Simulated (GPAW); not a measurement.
# CsLaO3 (Pm-3m) in GPAW: convergence with k mesh

Aim: find how far k mesh must go before the results for CsLaO3 settle, at LDA. This setting moves, with any that are tied to it; all else stays.

Everything below comes from runs of GPAW 26.7.0. Logs are shortened: lines on timing, memory, paths and dates and some standing lists are left out, and cuts for length are marked. The log counts tension as positive stress, the text compression.

**1. Starting point**

Symmetry: Pm-3m, No. 221, cubic system. Conventional cell: a = 4.765 Å, b = 4.765 Å, c = 4.765 Å, α = 90.00°, β = 90.00°, γ = 90.00°. Around La (site symmetry m-3m) lie 6 O at 2.38 Å. Around Cs (site symmetry m-3m) lie 12 O at 3.37 Å. Around O (site symmetry 4/mmm) lie 2 La at 2.38 Å.

The cell comes from a database or a generator and needn't be the stable form of this composition.

**2. With k mesh 2 × 2 × 2**

The input, run.py:

```python
from ase.dft.bandgap import bandgap
from ase.io import read, write
from ase.units import GPa
from gpaw import GPAW, PW

atoms = read('POSCAR')

calc = GPAW(mode=PW(800),
            xc='LDA',
            kpts={'size': (2, 2, 2), 'gamma': True},
            occupations={'name': 'fermi-dirac', 'width': 0.05},
            nbands=37,
            convergence={'density': 1e-05, 'energy': 1e-05},
            maxiter=100,
            txt='gpaw.txt')
atoms.calc = calc
energy = atoms.get_potential_energy()
forces = atoms.get_forces()
stress = atoms.get_stress()
calc.write('gs.gpw')
write('result.traj', atoms)
print(f'Energy: {energy:.6f} eV')
print('Forces (eV/A):')
print(forces.round(4))
print('Stress (GPa):', (stress / GPa).round(3))
print('Fermi level:', round(calc.get_fermi_level(), 4), 'eV')
print(f'Gap: {bandgap(calc)[0]:.4f} eV, direct: {bandgap(calc, direct=True)[0]:.4f} eV')
```

The input, POSCAR:

```
CsLaO3
1.0
    4.7653550000      0.0000000000      0.0000000000
    0.0000000000      4.7653550000      0.0000000000
    0.0000000000      0.0000000000      4.7653550000
La Cs O
1 1 3
Direct
    0.5000000000      0.5000000000      0.5000000000
    0.0000000000      0.0000000000      0.0000000000
    0.0000000000      0.5000000000      0.5000000000
    0.5000000000      0.0000000000      0.5000000000
    0.5000000000      0.5000000000      0.0000000000
```

Potentials or basis: the program's PAW data sets (release 1.2.1) made for this functional, pw.

The run is started by

```sh
> OMP_NUM_THREADS=1 python run.py
```

gpaw.txt:

```text
__  _  _
 | _ |_)|_||  |
 |__||  | ||/\| - 26.7.0

Input parameters:
  mode=PW(ecut=800.0),
  convergence={'density': 1e-05, 'energy': 1e-05},
  kpts=MonkhorstPack(size=(2, 2, 2), gamma=True),
  maxiter=100,
  nbands=37,
  occupations=Occupations(name='fermi-dirac', width=0.05),
  xc=XC(name='LDA')

Diagonalizing LCAO Hamiltonian
Converting LCAO to pw mode
    .-----------.
   /|           |
  / |           |
 *  |           |
 | O|    La     |
 |  |           |
 |  .--O--------.
 | /     O     /
 |/           /
 Cs----------*

Atoms  # Å, Bohr magnetons
|   | symbol |        x |        y |        z |    initial magnetic moments |
|---|--------|----------|----------|----------|-----------------------------|
| 0 |     La | 2.382677 | 2.382677 | 2.382677 | ( 0.0000,  0.0000,  0.0000) |
| 1 |     Cs | 0.000000 | 0.000000 | 0.000000 | ( 0.0000,  0.0000,  0.0000) |
| 2 |      O | 0.000000 | 2.382677 | 2.382677 | ( 0.0000,  0.0000,  0.0000) |
| 3 |      O | 2.382677 | 0.000000 | 2.382677 | ( 0.0000,  0.0000,  0.0000) |
| 4 |      O | 2.382677 | 2.382677 | 0.000000 | ( 0.0000,  0.0000,  0.0000) |

Unit cell  # Å
| periodic |        x |        y |        z |  lengths |    angles |
|----------|----------|----------|----------|----------|-----------|
|      yes | 4.765355 | 0.000000 | 0.000000 | 4.765355 | 90.000000 |
|      yes | 0.000000 | 4.765355 | 0.000000 | 4.765355 | 90.000000 |
|      yes | 0.000000 | 0.000000 | 4.765355 | 4.765355 | 90.000000 |

Number of symmetries: 48
Symmetry operations  # r_c * U_cc + t_c -> r_c
|    | kind |            matrix            |
|----|------|------------------------------|
|  0 |  E   |  1, 0, 0,  0, 1, 0,  0, 0, 1 |
|  1 |  σ   |  1, 0, 0,  0, 1, 0,  0, 0,-1 |
|  2 |  σ   |  1, 0, 0,  0, 0, 1,  0, 1, 0 |
|  3 |  C4  |  1, 0, 0,  0, 0, 1,  0,-1, 0 |
|  4 |  C4  |  1, 0, 0,  0, 0,-1,  0, 1, 0 |
|  5 |  σ   |  1, 0, 0,  0, 0,-1,  0,-1, 0 |
|  6 |  σ   |  1, 0, 0,  0,-1, 0,  0, 0, 1 |
|  7 |  C2  |  1, 0, 0,  0,-1, 0,  0, 0,-1 |
|  8 |  σ   |  0, 1, 0,  1, 0, 0,  0, 0, 1 |
|  9 |  C2  |  0, 1, 0,  1, 0, 0,  0, 0,-1 |
| 10 |  C3  |  0, 1, 0,  0, 0, 1,  1, 0, 0 |
| 11 |  S6  |  0, 1, 0,  0, 0, 1, -1, 0, 0 |
| 12 |  S6  |  0, 1, 0,  0, 0,-1,  1, 0, 0 |
| 13 |  C3  |  0, 1, 0,  0, 0,-1, -1, 0, 0 |
| 14 |  C4  |  0, 1, 0, -1, 0, 0,  0, 0, 1 |
| 15 |  S4  |  0, 1, 0, -1, 0, 0,  0, 0,-1 |
| 16 |  C3  |  0, 0, 1,  1, 0, 0,  0, 1, 0 |
| 17 |  S6  |  0, 0, 1,  1, 0, 0,  0,-1, 0 |
| 18 |  σ   |  0, 0, 1,  0, 1, 0,  1, 0, 0 |
| 19 |  C4  |  0, 0, 1,  0, 1, 0, -1, 0, 0 |
| 20 |  C2  |  0, 0, 1,  0,-1, 0,  1, 0, 0 |
| 21 |  S4  |  0, 0, 1,  0,-1, 0, -1, 0, 0 |
| 22 |  S6  |  0, 0, 1, -1, 0, 0,  0, 1, 0 |
| 23 |  C3  |  0, 0, 1, -1, 0, 0,  0,-1, 0 |
| 24 |  S6  |  0, 0,-1,  1, 0, 0,  0, 1, 0 |
| 25 |  C3  |  0, 0,-1,  1, 0, 0,  0,-1, 0 |
| 26 |  C4  |  0, 0,-1,  0, 1, 0,  1, 0, 0 |
| 27 |  σ   |  0, 0,-1,  0, 1, 0, -1, 0, 0 |
| 28 |  S4  |  0, 0,-1,  0,-1, 0,  1, 0, 0 |
| 29 |  C2  |  0, 0,-1,  0,-1, 0, -1, 0, 0 |
| 30 |  C3  |  0, 0,-1, -1, 0, 0,  0, 1, 0 |
| 31 |  S6  |  0, 0,-1, -1, 0, 0,  0,-1, 0 |
| 32 |  C4  |  0,-1, 0,  1, 0, 0,  0, 0, 1 |
| 33 |  S4  |  0,-1, 0,  1, 0, 0,  0, 0,-1 |
| 34 |  S6  |  0,-1, 0,  0, 0, 1,  1, 0, 0 |
| 35 |  C3  |  0,-1, 0,  0, 0, 1, -1, 0, 0 |
| 36 |  C3  |  0,-1, 0,  0, 0,-1,  1, 0, 0 |
| 37 |  S6  |  0,-1, 0,  0, 0,-1, -1, 0, 0 |
| 38 |  σ   |  0,-1, 0, -1, 0, 0,  0, 0, 1 |
| 39 |  C2  |  0,-1, 0, -1, 0, 0,  0, 0,-1 |
| 40 |  σ   | -1, 0, 0,  0, 1, 0,  0, 0, 1 |
| 41 |  C2  | -1, 0, 0,  0, 1, 0,  0, 0,-1 |
| 42 |  C2  | -1, 0, 0,  0, 0, 1,  0, 1, 0 |
| 43 |  S4  | -1, 0, 0,  0, 0, 1,  0,-1, 0 |
| 44 |  S4  | -1, 0, 0,  0, 0,-1,  0, 1, 0 |
| 45 |  C2  | -1, 0, 0,  0, 0,-1,  0,-1, 0 |
[... 85 lines left out ...]
    |   5s |  2.000 |     -26.872 |    1.164 |
    |   6s |  1.000 |      -2.224 |    1.164 |
    |   5p |  6.000 |     -13.611 |    1.058 |
    |    p |        |      13.601 |    1.058 |
    |    d |        |       0.000 |    1.058 |

    Using partial waves for Cs as LCAO basis

  O:
    name:    Oxygen
    Z:       8.0
    valence: 6
    core:    2
    charge:  0.0  # [|e|]
    compensation charges:
      type: gauss
      rc: 0.21  # [Å]
      lmax: 2
    cutoffs:
      filter: 1.17  # [Å]
      core: 0.83  # [Å]
    projectors
    | kind |    occ | energy [eV] | rcut [Å] |
    |------|--------|-------------|----------|
    |   2s |  2.000 |     -23.752 |    0.688 |
    |   2p |  4.000 |      -9.195 |    0.598 |
    |    s |        |       3.459 |    0.688 |
    |    p |        |      18.016 |    0.598 |
    |    d |        |       0.000 |    0.619 |

    Using partial waves for O as LCAO basis

Reference energy: -448656.612382  # eV

eigensolver:
  PPCG
  Converge bands: occupied
  niter=2

density mixing:
  MSR1-Mixer
  Pratt-step length: 0.05
  Maximum mixing coefficient: 0.75
  Old densities: 10
  SVD Regularization: 0.005
  Good broyden scale: 1.0
  Trust region scale: 1.0
  Backstep threshold: 4.0
  History deletion threshold: 6.0
  Fourier metric: weight=20.0, sigma=0.015

occupation numbers:
  Fermi-Dirac:
    width: 0.0500  # eV

poisson solver:
  ecut: 6400.0  # eV

xc functional:
  name: None

convergence criteria:
- Maximum integral of absolute [dens]ity change: 1e-05 electrons / valence electron
- Maximum [total energy] change in last 3 cyles: 1e-05 eV / valence electron
- Maximum integral of absolute [eigenst]ate change: 4e-08 eV^2 / valence electron
maximum number of iterations: 100

SCF iterations
|iter     | |      energy | eigst |  dens |
|---------|-|-------------|-------|-------|
|iter:   1| |  -35.071628 | -0.32 |       |
|iter:   2| |  -34.370602 | -1.66 | -0.99 |
|iter:   3| |  -32.889132 | -0.90 | -1.06 |
|iter:   4| |  -32.798858 | -2.31 | -1.44 |
|iter:   5| |  -32.755351 | -3.05 | -1.53 |
|iter:   6| |  -32.750450 | -3.38 | -1.87 |
|iter:   7| |  -32.750936 | -4.58 | -2.51 |
|iter:   8| |  -32.750825 | -5.34 | -3.00 |
|iter:   9| |  -32.750851c| -6.71 | -3.66 |
|iter:  10| |  -32.750850c| -7.67c| -4.22 |
|iter:  11| |  -32.750849c| -8.23c| -5.31c|

Converged in 11 steps
Energy contributions relative to reference atoms: (reference = -448656.612382)

Energy contributions:
  Kinetic:          23.072278
  Coulomb:         -24.167676
  Zero:              0.023943
  External:          0.000000
  Xc:              -31.605816
  Entropy:          -0.147157
  Spinorbit:         0.000000
  ----------------------------
  Free energy:     -32.824428
  Extrapolated:    -32.750849

dipole moment: (-40.216744, -40.216744, -40.216744)  # |e|*Ang

Fermi level: 3.474
Eigenvalues  # (at kpt = [0.000, 0.000, 0.000])
| band index |      eig [eV] | occ [0-2] |
|------------|---------------|-----------|
|          0 |       -25.929 |     2.000 |
|        ... |               |           |
|          9 |        -2.245 |     2.000 |
|         10 |        -2.245 |     2.000 |
|         11 |         2.884 |     2.000 |
|         12 |         2.884 |     2.000 |
|         13 |         2.884 |     2.000 |
|         14 |         3.009 |     2.000 |
[... 8 lines left out ...]
|         23 |         8.835 |     0.000 |
|         24 |         8.966 |     0.000 |
|        ... |               |           |
|         36 |        16.708 |     0.000 |

No gap
No difference between direct/indirect transitions

Forces  # eV/Ang
|        x |        y |       z |
|----------|----------|---------|
|  0.00000 | -0.00000 | 0.00000 |  # La   0
| -0.00000 |  0.00000 | 0.00000 |  # Cs   1
|  0.00000 |  0.00000 | 0.00000 |  # O    2
| -0.00000 | -0.00000 | 0.00000 |  # O    3
| -0.00000 |  0.00000 | 0.00000 |  # O    4

Stress tensor  # eV/Ang^3
|         x |         y |        z |
|-----------|-----------|----------|
|  0.052132 | -0.000000 | 0.000000 |
| -0.000000 |  0.052132 | 0.000000 |
|  0.000000 |  0.000000 | 0.052132 |

# Writing to gs.gpw (mode='')
```

Run time: 18 s. Hardware: 1 thread of Arm Neoverse V1, shared host; peak memory 0.24 GiB.

What came out:

| Item | Value |
| --- | --- |
| Free energy | -32.8244 eV |
| Pressure | -8.4 GPa |
| Band gap on the k mesh | none (metal or under the smearing width) |

**3. With k mesh 3 × 3 × 3**

Edit run.py of step 2 so:

```diff
@@ -9,3 +9,3 @@
             xc='LDA',
-            kpts={'size': (2, 2, 2), 'gamma': True},
+            kpts={'size': (3, 3, 3), 'gamma': True},
             occupations={'name': 'fermi-dirac', 'width': 0.05},
```

POSCAR is that of step 2.

Potentials or basis: the program's PAW data sets (release 1.2.1) made for this functional, pw.

The run is started by

```sh
> OMP_NUM_THREADS=1 python run.py
```

It took 17 s on 1 thread of Arm Neoverse V1, shared host; peak memory 0.24 GiB.

What came out:

```yaml
Free_energy: -32.8697 eV
Pressure: -8.8 GPa
Band_gap_on_the_k_mesh: none (metal or under the smearing width)
```

**4. With k mesh 4 × 4 × 4**

Edit run.py of step 3 so:

```diff
@@ -9,3 +9,3 @@
             xc='LDA',
-            kpts={'size': (3, 3, 3), 'gamma': True},
+            kpts={'size': (4, 4, 4), 'gamma': True},
             occupations={'name': 'fermi-dirac', 'width': 0.05},
```

POSCAR is that of step 3.

The run is started by

```sh
> OMP_NUM_THREADS=1 python run.py
```

Wall time 35 s (1 thread of Arm Neoverse V1, shared host); peak memory 0.26 GiB.

It converged, with:

```
Free energy            : -32.8545 eV
Pressure               : -8.6 GPa
Band gap on the k mesh : none (metal or under the smearing width)
```

**5. With k mesh 5 × 5 × 5**

Edit run.py of step 4 so:

```diff
@@ -9,3 +9,3 @@
             xc='LDA',
-            kpts={'size': (4, 4, 4), 'gamma': True},
+            kpts={'size': (5, 5, 5), 'gamma': True},
             occupations={'name': 'fermi-dirac', 'width': 0.05},
```

POSCAR is that of step 4.

The run is started by

```sh
> OMP_NUM_THREADS=1 python run.py
```

It took 33 s on 1 thread of Arm Neoverse V1, shared host; peak memory 0.26 GiB.

Results (log left out):

| Item | Value |
| --- | --- |
| Free energy | -32.8333 eV |
| Pressure | -7.9 GPa |
| Band gap on the k mesh | none (metal or under the smearing width) |

**6. With k mesh 6 × 6 × 6**

Edit run.py of step 5 so:

```diff
@@ -9,3 +9,3 @@
             xc='LDA',
-            kpts={'size': (5, 5, 5), 'gamma': True},
+            kpts={'size': (6, 6, 6), 'gamma': True},
             occupations={'name': 'fermi-dirac', 'width': 0.05},
```

POSCAR is that of step 5.

Potentials or basis: the program's PAW data sets (release 1.2.1) made for this functional, pw.

The run is started by

```sh
> OMP_NUM_THREADS=1 python run.py
```

It took 63 s on 1 thread of Arm Neoverse V1, shared host; peak memory 0.31 GiB.

Results (log left out):

```yaml
Free_energy: -32.7978 eV
Pressure: -7.2 GPa
Band_gap_on_the_k_mesh: none (metal or under the smearing width)
```

**7. With k mesh 8 × 8 × 8**

Edit run.py of step 6 so:

```diff
@@ -9,3 +9,3 @@
             xc='LDA',
-            kpts={'size': (6, 6, 6), 'gamma': True},
+            kpts={'size': (8, 8, 8), 'gamma': True},
             occupations={'name': 'fermi-dirac', 'width': 0.05},
```

POSCAR is that of step 6.

The run is started by

```sh
> OMP_NUM_THREADS=1 python run.py
```

Run time: 1.8 min. Hardware: 1 thread of Arm Neoverse V1, shared host; peak memory 0.38 GiB.

Results (log left out):

| Quantity | Value |
| --- | --- |
| Free energy | -32.7552 eV |
| Pressure | -7.1 GPa |
| Band gap on the k mesh | none (metal or under the smearing width) |

**8. Result**

```csv
k mesh,"energy less the tightest run, at zero smearing (meV/atom)",pressure (GPa),SCF cycles,CPU time (s),peak memory (GiB)
2 × 2 × 2,-8.02,-8.35,11,18,0.24
3 × 3 × 3,-18.11,-8.80,11,17,0.24
4 × 4 × 4,-19.65,-8.56,11,35,0.26
5 × 5 × 5,-18.67,-7.91,10,33,0.26
6 × 6 × 6,-11.37,-7.22,10,63,0.31
8 × 8 × 8,0.00,-7.09,11,110,0.38
```

Not settled before the last step: the energy (to 1 meV/atom), the pressure (to 0.1 GPa). Meshes of other sizes hit other points, so gaps and Fermi surfaces needn't settle smoothly. The tightest run that finished is the yardstick and may itself not be fully converged.

Caveats: one-centre terms of the f shell are cut off.
